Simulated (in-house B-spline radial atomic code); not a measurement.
**Tl⁷¹⁺: other nuclei and constants**

Thought experiments on Tl⁷¹⁺: change the nuclear charge and the speed of light, one thing at a time, and follow the levels.

Method: Dirac-Hartree-Fock, average of configuration, Fermi nucleus, basis-set limit. Code: in-house B-spline radial atomic code version 1.

**1. Starting point**

| Quantity | Value |
| --- | --- |
| element | thallium (Z = 81) |
| charge | +71 |
| electrons | 10 |
| configuration | [He] 2s2 2p6 |
| Hamiltonian | Dirac-Coulomb |
| nucleus | Fermi, rms radius 5.476 fm |

Outer shells as boxes (Hund's rule):

[He] 2s2 2p6
```
[He] core
2s [↑↓]
2p [↑↓][↑↓][↑↓]
```

Settings, as recorded:

```ini
Z = 81
electrons = 10.0
configuration = [He] 2s2 2p6
hamiltonian = dirac
method = hf
spin_polarised = False
nucleus = fermi
rms_radius = 5.4759
mass_number = 205
atomic_mass = 204.974427318
speed_of_light = 137.035999084
```

The reference is known from an earlier run: -13557.924020 hartree (electron-nucleus part -30641.8049, recoil term 0.02685601) in all. Up to eight levels, counted from the top:

```csv
orbital,occupation,energy (eV),<r> (bohr)
1s1/2,2,-92867.1,0.01630
2s1/2,2,-21803.1,0.06698
2p1/2,2,-21249.6,0.05500
2p3/2,4,-19107.1,0.06336
```

**2. Speed of light × 1.02**

Settings, as recorded:

```ini
Z = 81
electrons = 10.0
configuration = [He] 2s2 2p6
hamiltonian = dirac
method = hf
spin_polarised = False
nucleus = fermi
rms_radius = 5.4759
mass_number = 205
atomic_mass = 204.974427318
speed_of_light = 139.77671906568
```

**3. Speed of light × 0.98**

The settings differ from step 2 so:

```diff
@@ -10,2 +10,2 @@
 atomic_mass = 204.974427318
-speed_of_light = 139.77671906568
+speed_of_light = 134.29527910232
```

**4. Speed of light × 2**

The settings differ from step 3 so:

```diff
@@ -10,2 +10,2 @@
 atomic_mass = 204.974427318
-speed_of_light = 134.29527910232
+speed_of_light = 274.071998168
```

**5. Speed of light × 100**

The settings differ from step 4 so:

```diff
@@ -10,2 +10,2 @@
 atomic_mass = 204.974427318
-speed_of_light = 274.071998168
+speed_of_light = 13703.5999084
```

**6. Nuclear charge +0.1**

The settings differ from step 5 so:

```diff
@@ -1,2 +1,2 @@
-Z = 81
+Z = 81.1
 electrons = 10.0
@@ -10,2 +10,2 @@
 atomic_mass = 204.974427318
-speed_of_light = 13703.5999084
+speed_of_light = 137.035999084
```

**7. Nuclear charge +0.5**

The settings differ from step 6 so:

```diff
@@ -1,2 +1,2 @@
-Z = 81.1
+Z = 81.5
 electrons = 10.0
```

By how much, and in which direction, does each change move the total energy and the levels?

As calculated:

All values are changes from the reference run; energy changes under 3e-04 eV count as noise.

| change | Δ total energy (eV) | Δ 1s1/2 level (eV) | Δ 2p3/2 level (eV) |
| --- | --- | --- | --- |
| speed of light × 1.02 | +1453 | +415.4 | +10.53 |
| speed of light × 0.98 | -1572 | -449.6 | -11.15 |
| speed of light × 2 | +2.417e+04 | +6900 | +206.5 |
| speed of light × 100 | +3.079e+04 | +8784 | +276 |
| nuclear charge +0.1 | -1030 | -263.1 | -52.3 |
| nuclear charge +0.5 | -5171 | -1320 | -262.2 |

The largest shift, +3.079e+04 eV, belongs to the run "speed of light × 100". With the speed of light a hundred times larger relativity all but vanishes, so that run measures the relativistic lowering of the energy: 30787 eV. Adding 0.1 to the nuclear charge changes the energy by -37.864 hartree; 0.1 times the Hellmann-Feynman slope (electron-nucleus energy over Z) gives -37.829 hartree to first order.

Time and hardware: 7 timed runs behind this took 0.09 to 0.3 s of wall time each (median 0.1 s), on one thread (processor not recorded).
